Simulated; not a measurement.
# VMoS4: a trial structure relaxed, part 2 of 2

Where does this trial cell of VMoS4 go when cell and atoms are let free?

DFT PBE, scalar-relativistic, plane waves, PAW. The steps go on from the part before.

### Step 4. Relaxation on the finer mesh

The end of the coarse run is made exact in the group found at a tolerance of 0.06 Å and reduced to its primitive cell.

Input file input.yaml:

```yaml
crystal:
  lattice:
    - [3.186092162, 0.0, 0.0]
    - [-1.593046081, 2.7592367511, 0.0]
    - [0.0, 0.0, 13.3901635451]
  atoms:
    - { symbol: V, position: [0.6666666667, 0.3333333333, 0.5], spin: 0.85 }
    - { symbol: Mo, position: [0.3333333333, 0.6666666667, 0.0] }
    - { symbol: S, position: [0.3333333333, 0.6666666667, 0.6109788157] }
    - { symbol: S, position: [0.6666666667, 0.3333333333, 0.1165603852] }
    - { symbol: S, position: [0.3333333333, 0.6666666667, 0.3890211843] }
    - { symbol: S, position: [0.6666666667, 0.3333333333, 0.8834396148] }
basis:
  ecutwfc: 420
kpoints:
  mp_grid: { grid: [12, 12, 4] }
hamiltonian:
  xc: pbe
scf:
  occupations: { method: gaussian, width: 0.1 }
output:
  forces: true
  stress: true
  eigenvalues: true
  populations: true
  write_density: true
  write_potential: true
  elf: true
  volumetric_format: npy
magnetization:
  spin_polarized: true
relax:
  adjacent_minimum: "off"
  f_tol: 0.01
  max_steps: 80
  cell: { stress_tol: 0.05 }
```

Started as:

```sh
dft run input.yaml --threads 1 --pin off --max-ram 2560MiB --backend cpu --events-out ev --progress --plain --runs-dir out
```

Output:

```text
Warning: RAYON_NUM_THREADS=1 ignored (pool sized by the plan → 1); use --threads N
Engine: dft, x86_64-unknown-linux-gnu
Pseudopotentials: kind: paw
Pseudopotential: V, paw, valence charge 13, recommended cutoff 420 eV (normal), V.paw
Pseudopotential: Mo, paw, valence charge 14, recommended cutoff 420 eV (normal), Mo.paw
Pseudopotential: S, paw, valence charge 6, recommended cutoff 420 eV (normal), S.paw
Functional definition: PBE
  parameter kappa = 0.804
  parameter beta = 0.06672455060314922
  exchange = pbe_x(kappa = kappa, mu = beta*pi^2/3)
  correlation = pbe_c(beta = beta)
Crystal: 6 atoms, lattice volume = 117.715 Å³
Basis set: ecut = 420 eV, 2313 PW (Γ), exchange–correlation on 48×48×180 points (8 copies of the dense FFT grid, shifted against one another)
Bands: 32, of which v1, the nominal top of the filled ones, is band 26 counted from 1 (25 counted from 0)
Symmetry: 12 space group operations
Space group: P-6m2 (ITA 187), of the structure as read, at distance tolerance 4.9e-5 Å
Magnetic group: BNS 187.209 (UNI 1439), of the structure as read, at distance tolerance 4.9e-5 Å
k-points: 57 of 576 (time reversal used)
Non-local potential: V, projectors of the file, l = 0: 3, l = 1: 2, l = 2: 3, l = 3: 1
Non-local potential: Mo, projectors of the file, l = 0: 3, l = 1: 2, l = 2: 2, l = 3: 1
Non-local potential: S, projectors of the file, l = 0: 2, l = 1: 2, l = 2: 2
PAW form: soft (Blöchl's): semilocal exchange-correlation on the pseudo side does not see the compensation charge
PAW one-centre angular grid: V, 590 points (default); XC on 64 Gauss nodes
PAW one-centre angular grid: Mo, 590 points (default); XC on 64 Gauss nodes
PAW one-centre angular grid: S, 110 points (default); XC on 64 Gauss nodes
Starting moments: Σ|m| = 0.85 μB on 1 of 6 sites
Initial wavefunctions: pseudopotential atomic-orbital guess
Functional: x = pbe(κ = 0.804, μ = 0.2195149727645171), c = pbe(β = 0.06672455060314922)
SCF iter   1: F=—  HF=-11485.491918 eV  |F-HF|=—  |Δ(HF+E_count)|=         —  Δρ=5.26e-2 (↑4.69e-2 ↓5.26e-2)  dr2=6.14e1  dr2_m=1.03e-1  M=0.219 μB ∫|m|=0.645 μB  β_m=0.30  ethr=3.10e-3  ⟨swp⟩=6.9  Hψ=16164  notcnv=0
Mixer restart at iter 1: flushing history
preconditioner: auto → Kerker (q_TF=auto, 2.373 Å⁻¹)  [metal: Δε(μ)=0.004 eV  Ē_g=7.991 eV  σ=0.100 eV  W_gap=0.02  n_scr=28 (ndim 8)  ℏωp=20.2 eV  f_vac=0.060  D(μ)=4.44/eV (n_scr^D=40)]
spin=Collinear: Kerker preconditioning applied to the charge; magnetization (m = ρ↑ − ρ↓) channel mixes plain (no charge-response kernel on spin).
SCF iter   2: F=—  HF=-11483.214358 eV  |F-HF|=—  |Δ(HF+E_count)|=    2.28e0  Δρ=2.83e-2 (↑2.37e-2 ↓2.83e-2)  dr2=2.21e1  dr2_m=7.21e-2  M=0.203 μB ∫|m|=0.577 μB  β_m=0.44  ethr=3.10e-3  ⟨swp⟩=2.8  Hψ=7708  notcnv=0  defer=139
SCF iter   3: F=—  HF=-11482.439862 eV  |F-HF|=—  |Δ(HF+E_count)|=   7.74e-1  Δρ=1.14e-2 (↑1.07e-2 ↓1.14e-2)  dr2=3.58e0  dr2_m=4.61e-3  M=0.399 μB ∫|m|=0.554 μB  β_m=0.72  ethr=3.10e-3  ⟨swp⟩=3.1  Hψ=7620  notcnv=0  defer=161
SCF iter   4: F=—  HF=-11482.068653 eV  |F-HF|=—  |Δ(HF+E_count)|=   3.71e-1  Δρ=1.31e-2 (↑1.31e-2 ↓1.23e-2)  dr2=2.66e0  dr2_m=1.26e-3  M=0.523 μB ∫|m|=0.612 μB  β_m=0.62  ethr=3.10e-3  ⟨swp⟩=2.9  Hψ=6725  notcnv=0  defer=180
SCF iter   5: F=—  HF=-11481.943569 eV  |F-HF|=—  |Δ(HF+E_count)|=   1.25e-1  Δρ=4.45e-3 (↑3.47e-3 ↓4.45e-3)  dr2=1.37e-1  dr2_m=1.82e-3  M=0.586 μB ∫|m|=0.654 μB  β_m=0.81  ethr=3.10e-3  ⟨swp⟩=2.1  Hψ=5079  notcnv=0  defer=184
SCF iter   6: F=—  HF=-11482.014684 eV  |F-HF|=—  |Δ(HF+E_count)|=         —  Δρ=5.81e-3 (↑5.81e-3 ↓5.59e-3)  dr2=6.82e-2  dr2_m=3.04e-2  M=0.776 μB ∫|m|=0.885 μB  β_m=0.81  ethr=2.69e-4  ⟨swp⟩=2.6  Hψ=6720  notcnv=0  defer=176
SCF iter   7: F=—  HF=-11482.006609 eV  |F-HF|=—  |Δ(HF+E_count)|=   8.08e-3  Δρ=5.56e-3 (↑5.56e-3 ↓2.69e-3)  dr2=8.22e-2  dr2_m=1.14e-2  M=0.844 μB ∫|m|=0.987 μB  β_m=0.84  ethr=1.34e-4  ⟨swp⟩=2.1  Hψ=5101  notcnv=0  defer=171
SCF iter   8: F=—  HF=-11482.013378 eV  |F-HF|=—  |Δ(HF+E_count)|=   6.77e-3  Δρ=8.75e-4 (↑8.45e-4 ↓8.75e-4)  dr2=1.17e-2  dr2_m=5.51e-5  M=0.898 μB ∫|m|=1.083 μB  β_m=0.91  ethr=1.34e-4  ⟨swp⟩=2.4  Hψ=5655  notcnv=0  defer=171
SCF iter   9: F=—  HF=-11482.013032 eV  |F-HF|=—  |Δ(HF+E_count)|=   3.46e-4  Δρ=2.50e-4 (↑2.05e-4 ↓2.50e-4)  dr2=3.27e-3  dr2_m=6.08e-6  M=0.895 μB ∫|m|=1.087 μB  β_m=0.94  ethr=2.30e-5  ⟨swp⟩=1.8  Hψ=4588  notcnv=0  defer=169
SCF iter  10: F=—  HF=-11482.012995 eV  |F-HF|=—  |Δ(HF+E_count)|=   3.70e-5  Δρ=2.70e-4 (↑2.70e-4 ↓2.64e-4)  dr2=3.32e-3  dr2_m=9.35e-6  M=0.895 μB ∫|m|=1.088 μB  β_m=0.94  ethr=6.42e-6  ⟨swp⟩=1.1  Hψ=3671  notcnv=0  defer=169
SCF iter  11: F=—  HF=-11482.012709 eV  |F-HF|=—  |Δ(HF+E_count)|=   2.86e-4  Δρ=1.71e-4 (↑1.71e-4 ↓1.30e-4)  dr2=1.72e-3  dr2_m=2.30e-6  M=0.895 μB ∫|m|=1.092 μB  β_m=0.96  ethr=6.42e-6  ⟨swp⟩=1.3  Hψ=3705  notcnv=0  defer=169
SCF iter  12: F=—  HF=-11482.012451 eV  |F-HF|=—  |Δ(HF+E_count)|=   2.58e-4  Δρ=1.04e-4 (↑8.74e-5 ↓1.04e-4)  dr2=3.73e-4  dr2_m=1.97e-7  M=0.892 μB ∫|m|=1.090 μB  β_m=0.98  ethr=3.36e-6  ⟨swp⟩=1.7  Hψ=3994  notcnv=0  defer=170
SCF iter  13: F=—  HF=-11482.012384 eV  |F-HF|=—  |Δ(HF+E_count)|=   6.65e-5  Δρ=7.90e-5 (↑7.85e-5 ↓7.90e-5)  dr2=5.16e-5  dr2_m=6.25e-8  M=0.890 μB ∫|m|=1.088 μB  β_m=0.97  ethr=7.31e-7  ⟨swp⟩=1.9  Hψ=4675  notcnv=0  defer=170
SCF iter  14: F=—  HF=-11482.012391 eV  |F-HF|=—  |Δ(HF+E_count)|=   6.62e-6  Δρ=1.77e-5 (↑1.25e-5 ↓1.77e-5)  dr2=1.74e-6  dr2_m=3.82e-8  M=0.890 μB ∫|m|=1.088 μB  β_m=0.98  ethr=1.01e-7  ⟨swp⟩=2.0  Hψ=5063  notcnv=0  defer=170
SCF iter  15: F=—  HF=-11482.012392 eV  |F-HF|=—  |Δ(HF+E_count)|=   7.00e-7  Δρ=4.80e-6 (↑4.80e-6 ↓3.40e-6)  dr2=1.57e-7  dr2_m=1.90e-9  M=0.889 μB ∫|m|=1.088 μB  β_m=0.99  ethr=3.42e-9  ⟨swp⟩=2.0  Hψ=5145  notcnv=0  defer=170
SCF iter  16: F=-11482.012392 eV  HF=-11482.012392 eV  |F-HF|=6.49e-9  |Δ(HF+E_count)|=   1.92e-7  Δρ=1.28e-6 (↑1.02e-6 ↓1.28e-6)  dr2=1.15e-8  dr2_m=1.38e-10  M=0.889 μB ∫|m|=1.088 μB  ethr=1.96e-10  ⟨swp⟩=13.4  Hψ=27098  notcnv=0
SCF 1 converged in 16 iterations: F = -11482.012392 eV  dr2 = 1.15e-8
relax step   1: F+E_penalty+E_count = -11482.01239201 eV  Δ(F+E_penalty+E_count) = +0.000e0 eV  max|allowed force component| = 1.299e-2 eV/Å  Δτ_max = 0.0000 Å  P = -0.025 GPa  Ω = 117.715 Å³  (16 SCF iters, dr2 threshold 1.00e-7 eV, accepted)
[... 19 lines left out ...]
relax step   2: F+E_penalty+E_count = -11482.01336633 eV  Δ(F+E_penalty+E_count) = -9.743e-4 eV  max|allowed force component| = 1.062e-2 eV/Å  Δτ_max = 0.0091 Å  P = +0.080 GPa  Ω = 118.266 Å³  energy of the carried Pulay correction = -6.649e-5 eV  (10 SCF iters, dr2 threshold 8.72e-8 eV, accepted)
[... 21 lines left out ...]
relax step   3: F+E_penalty+E_count = -11482.01479833 eV  Δ(F+E_penalty+E_count) = -1.432e-3 eV  max|allowed force component| = 5.650e-2 eV/Å  Δτ_max = 0.0379 Å  P = +0.244 GPa  Ω = 121.082 Å³  energy of the carried Pulay correction = -4.016e-4 eV  (15 SCF iters, dr2 threshold 2.40e-8 eV, accepted)
[... 19 lines left out ...]
relax step   4: F+E_penalty+E_count = -11482.01515668 eV  Δ(F+E_penalty+E_count) = -3.583e-4 eV  max|allowed force component| = 1.090e-2 eV/Å  Δτ_max = 0.0098 Å  P = +0.045 GPa  Ω = 122.037 Å³  energy of the carried Pulay correction = -5.135e-4 eV  (12 SCF iters, dr2 threshold 4.03e-7 eV, accepted)
[... 16 lines left out ...]
relax step   5: F+E_penalty+E_count = -11482.01513970 eV  Δ(F+E_penalty+E_count) = +1.698e-5 eV  max|allowed force component| = 3.862e-3 eV/Å  Δτ_max = 0.0070 Å  P = +0.012 GPa  Ω = 122.609 Å³  energy of the carried Pulay correction = -5.801e-4 eV  (11 SCF iters, dr2 threshold 8.00e-9 eV, accepted)
[... 16 lines left out ...]
relax step   6: F+E_penalty+E_count = -11482.01598700 eV  Δ(F+E_penalty+E_count) = -8.473e-4 eV  max|allowed force component| = 3.801e-3 eV/Å  Δτ_max = 0.0000 Å  P = +0.019 GPa  Ω = 122.609 Å³  stress off target by 3.87e-2 GPa  SCF on the basis re-selected at this cell (its energy is not comparable with the rows above)  (11 SCF iters)
basis re-selected at this cell: Δ(F+E_penalty+E_count) = -8.473e-4 eV, ΔP = +0.008 GPa vs the last step (what re-selecting the basis moved, of the pressure what is left beyond the Pulay correction that the steps carried, after the strain that the cell walked since its last selection, with what the two solves' SCF thresholds leave and, on support functions, any second-order correction that the steps lacked; it is no measure of the basis error at this ecutwfc). The dense FFT grid was sized anew with the basis: this SCF ran on 24×24×96 points, the steps before it on 24×24×90, so part of this shift can come from that change (see relax.cell in the input reference). This SCF's stress stands 3.87e-2 GPa from its target on what of the cell is left free (relax.cell.stress_tol is 5.00e-2 GPa) and its largest allowed force component is 3.80e-3 eV/Å (relax.f_tol is 1.00e-2 eV/Å): within both
SCF converged after 11 iterations
Magnetization: 0.9070 μB (25.9535 up, 25.0465 down)
Absolute magnetization: 1.1056 μB (∫|ρ↑−ρ↓|, with the PAW one-centre terms)
Spin contamination: 0.0231 ħ² per cell (⟨S²⟩ above its minimum at these occupations)
Per-site moments (μB) at R_I (Å): [(0.7650441989340179, 0.9752620250551203), (-0.0035690424951407723, 0.9950347368649528), (-0.02983368128053291, 0.9752620250551203), (-0.0003846285265500388, 0.9950347368649537), (-0.029833681280532567, 0.9752620250551207), (-0.00038462852655053286, 0.9950347368649528)]
Free energy (F): -11482.015987 eV
Harris-Foulkes:  -11482.015987 eV  (|F-HF|=7.28e-12)
Internal energy: -11482.010682 eV  (E = F + TS)
E sigma→0 (E₀):  -11482.013334 eV
Entropy (-TS):   -0.005305 eV (-0.884 meV/atom)
Fermi energy:    7.454582 eV
--- Per-component energies (eV) ---
  E_band       = -489.976827
  E_kinetic    = 1204.661513
  E_local      = -5315.545349  (includes V_loc(G=0)·N_el)
  E_nonlocal   = 209.394986
  E_hartree    = 2258.058718
  E_xc         = -702.890436
  E_vxc        = -744.814484  (∫ρ·V_xc dr)
  E_paw        = -6714.110830  (= ΣΔE_a)
  E_vpaw       = -359.791220  (= ΣTr[D̂ρ^β])
  E_aug_tail   = 0.000309  (compensation charges beyond the density's cutoff)
  E_ewald      = -2421.579593
  E_smearing   = -0.005305  (= −TS)
  E_closure    = -0.000000  (closes the sum)
  Σ components = -11482.015987   (vs F -11482.015987, Δ=0.00e0)
--- Forces (eV/Å), atoms counted from 1 ---
  atom   1  V     -0.00000000    -0.00000000    -0.00000000
  atom   2  Mo    -0.00000000    -0.00000000    -0.00000000
  atom   3  S     -0.00000000     0.00000000    -0.00031582
  atom   4  S      0.00000000    -0.00000000     0.00380118
  atom   5  S      0.00000000     0.00000000     0.00031582
  atom   6  S     -0.00000000    -0.00000000    -0.00380118
  max |Σ_I F_I| component: 4.16e-17 eV/Å
--- Stress (GPa, compression-positive) ---
        0.009586       0.000000      -0.000000
        0.000000       0.009586       0.000000
       -0.000000       0.000000       0.038685
  P = ⅓ Tr σ = 0.0193 GPa (0.193 kbar)
--- Band table (eV; the first three rows and the last of 114) ---
  k-point 0 ↑: bands = ["-57.3496", "-53.6126", "-31.1703", "-31.1703", "-31.1118", "-27.7494", "-27.5416", "-27.5416", "-6.8241", "-6.6857", "-5.5218", "-5.3452", "1.6165", "2.1582", "4.6508", "4.6508", "5.2449", "5.2449", "5.2487", "5.7555", "5.7555", "6.2570", "6.3035", "6.3035", "7.1480", "7.6429", "9.9167", "9.9167", "10.0190", "10.0190", "10.0596", "10.0596"]
[... 3 lines left out ...]
--- Relaxed structure (5 steps of the walk, 5 accepted, 1 SCFs on fresh bases) ---
  F+E_penalty+E_count = -11482.01598700 eV   max|allowed force component| = 3.801e-3 eV/Å   (the final SCF, on the basis selected at the relaxed cell)
  cell:  # Å, volume = 122.6090 Å³
    - [3.183434821098075, 0.0, 0.0]
    - [-1.5917174105490375, 2.7569354263629022, 0.0]
    - [0.0, 0.0, 13.970106628968416]
  atoms:
    - { symbol: V, position: [0.6666666666666667, 0.3333333333333333, 0.5000000000000001] }
    - { symbol: Mo, position: [0.33333333333333337, 0.6666666666666667, -1.0796006275639132e-19] }
    - { symbol: S, position: [0.33333333333333337, 0.6666666666666667, 0.6064542075654729] }
    - { symbol: S, position: [0.6666666666666667, 0.3333333333333333, 0.11182861964099378] }
    - { symbol: S, position: [0.33333333333333337, 0.6666666666666667, 0.39354579243452725] }
    - { symbol: S, position: [0.6666666666666667, 0.3333333333333333, 0.8881713803590064] }
--- Löwdin populations: 6 sites ---
  site symbol       q [e]    m [muB]
     0      V     12.3300     1.0028
     1     Mo     13.6644    -0.0046
     2      S      6.2335    -0.0571
     3      S      6.0626    -0.0008
     4      S      6.2335    -0.0571
     5      S      6.0626    -0.0008
  spilling = 0.008105 (of n_electrons = 51.000000)
```

It took 7.9 min on 1 thread of Intel Xeon at 2.70GHz, shared host; peak memory 0.67 GiB.

Relaxation path:

| step | energy from step 1 (eV/cell) | largest force component (eV/Å) | pressure (GPa) | volume (Å³) |
| --- | --- | --- | --- | --- |
| 1 | 0.0000 | 0.0130 | -0.03 | 117.72 |
| 2 | -0.0010 | 0.0106 | 0.08 | 118.27 |
| 3 | -0.0024 | 0.0565 | 0.24 | 121.08 |
| 4 | -0.0028 | 0.0109 | 0.05 | 122.04 |
| 5 | -0.0027 | 0.0039 | 0.01 | 122.61 |
| 6 | -0.0036 | 0.0038 | 0.02 | 122.61 |

Step 1 is the start. Step 6 repeats the geometry before it on a plane-wave basis chosen anew for that cell, so its energy need not be comparable with the rows above.

|  | before | after | change |
| --- | --- | --- | --- |
| a (Å) | 3.186 | 3.183 | -0.1 % |
| b (Å) | 3.186 | 3.183 | -0.1 % |
| c (Å) | 13.390 | 13.970 | +4.3 % |
| volume (Å³/atom) | 19.62 | 20.43 | +4.2 % |
| shortest distance (Å) | 2.365 | 2.364 | 0.0 % |
| space group (0.01 Å) | P-6m2 | P-6m2 | same |

Forces and stress were held to the start's 12 operations: a distortion of lower symmetry was not tested.

Site by site:

```tsv
atom	moment in the atom's sphere (μB)	Löwdin electrons
V1	0.77	12.33
Mo2	0.00	13.66
S3	-0.03	6.23
S4	0.00	6.06
S5	-0.03	6.23
S6	0.00	6.06
```

The Löwdin counts miss 0.41 of the 51 electrons, which the atomic orbitals do not span, so they are no charges.

Density in a lattice plane of the grid's cell (edges 3.18 and 13.97 Å, at 0.333 of the third edge), which holds V and S.

Ten even steps from '0' (0.01 e/Å³) to '9' (15.63 e/Å³):
```
000000
000000
000000
000000
000000
000000
000000
000000
000010
000393
000010
000000
000000
000000
000000
000000
000000
000000
000000
000000
```
Columns run along the first of these edges and rows up along the second, over one cell in 6 and 20 even steps from the bottom left corner. Atoms in the plane (fractional): V at (0.67, 0.50), S at (0.67, 0.11), S at (0.67, 0.89).

ELF in the same plane.

Values, 12 rows by 6 columns:
```
0.65 0.17 0.63 0.78 0.32 0.77
0.58 0.06 0.56 0.91 0.94 0.91
0.01 0.01 0.01 0.04 0.09 0.04
0.55 0.72 0.54 0.13 0.03 0.12
0.71 0.77 0.69 0.27 0.10 0.26
0.09 0.23 0.12 0.70 0.69 0.68
0.71 0.77 0.69 0.27 0.10 0.26
0.55 0.72 0.54 0.13 0.03 0.12
0.01 0.01 0.01 0.04 0.09 0.04
0.58 0.06 0.56 0.91 0.94 0.91
0.65 0.17 0.63 0.78 0.32 0.77
0.21 0.42 0.24 0.17 0.17 0.17
```
Columns run along the first of these edges and rows up along the second, over one cell in 6 and 12 even steps from the bottom left corner. Atoms in the plane (fractional): V at (0.67, 0.50), S at (0.67, 0.11), S at (0.67, 0.89).

Both are smooth fields of the valence electrons: close to the nuclei they are not physical.

Spin density (up less down) in a lattice plane of the grid's cell (edges 3.18 and 13.97 Å, at 0.333 of the third edge), which holds V and S.

Ten even steps from ' ' (-0.01 e/Å³) to '@' (1.01 e/Å³):
```
            
            
            
            
            
            
            
            
        ::  
      ==@@==
        ::  
            
            
            
            
            
            
            
            
            
```
Columns run along the first of these edges and rows up along the second, over one cell in 6 and 20 even steps from the bottom left corner. Atoms in the plane (fractional): V at (0.67, 0.50), S at (0.67, 0.11), S at (0.67, 0.89).

Maxima of ELF outside the ion cores: 0.95 beside S, off the lines to its neighbours, 0.8 Å from S; 0.87 on the S–V line, 0.8 Å from S; 0.86 on the S–Mo line, 0.8 Å from S.

### Step 5. What came out

What follows sums up all 2 parts. Changes of volume or cell count from the first structure of part 1.

```
                              quantity                                                                        value
symmetry at the end (tolerance 0.05 Å)                                                  space group P-6m2 (No. 187)
                     conventional cell  a = 3.183 Å, b = 3.183 Å, c = 13.970 Å, α = 90.00°, β = 90.00°, γ = 120.00°
                                volume                                                                20.43 Å³/atom
              energy over the elements                                                                -0.89 eV/atom
                       gap on the mesh                                                                 none (metal)
                          total moment                                                                 0.91 μB/cell
```

**Reading.** The space group P-6m2 (No. 187) is kept, and the volume per atom shrinks by 2.9 % from the first guess. It lies below the elements, which doesn't yet make it stable: competing phases were not computed in this session. No finished test with a distortion of lower symmetry is shown, so the end may be a saddle point. Layers here are held mostly by dispersion, which this level lacks, so their spacing and the stiffness across them are unreliable there. Other magnetic orders were not searched.
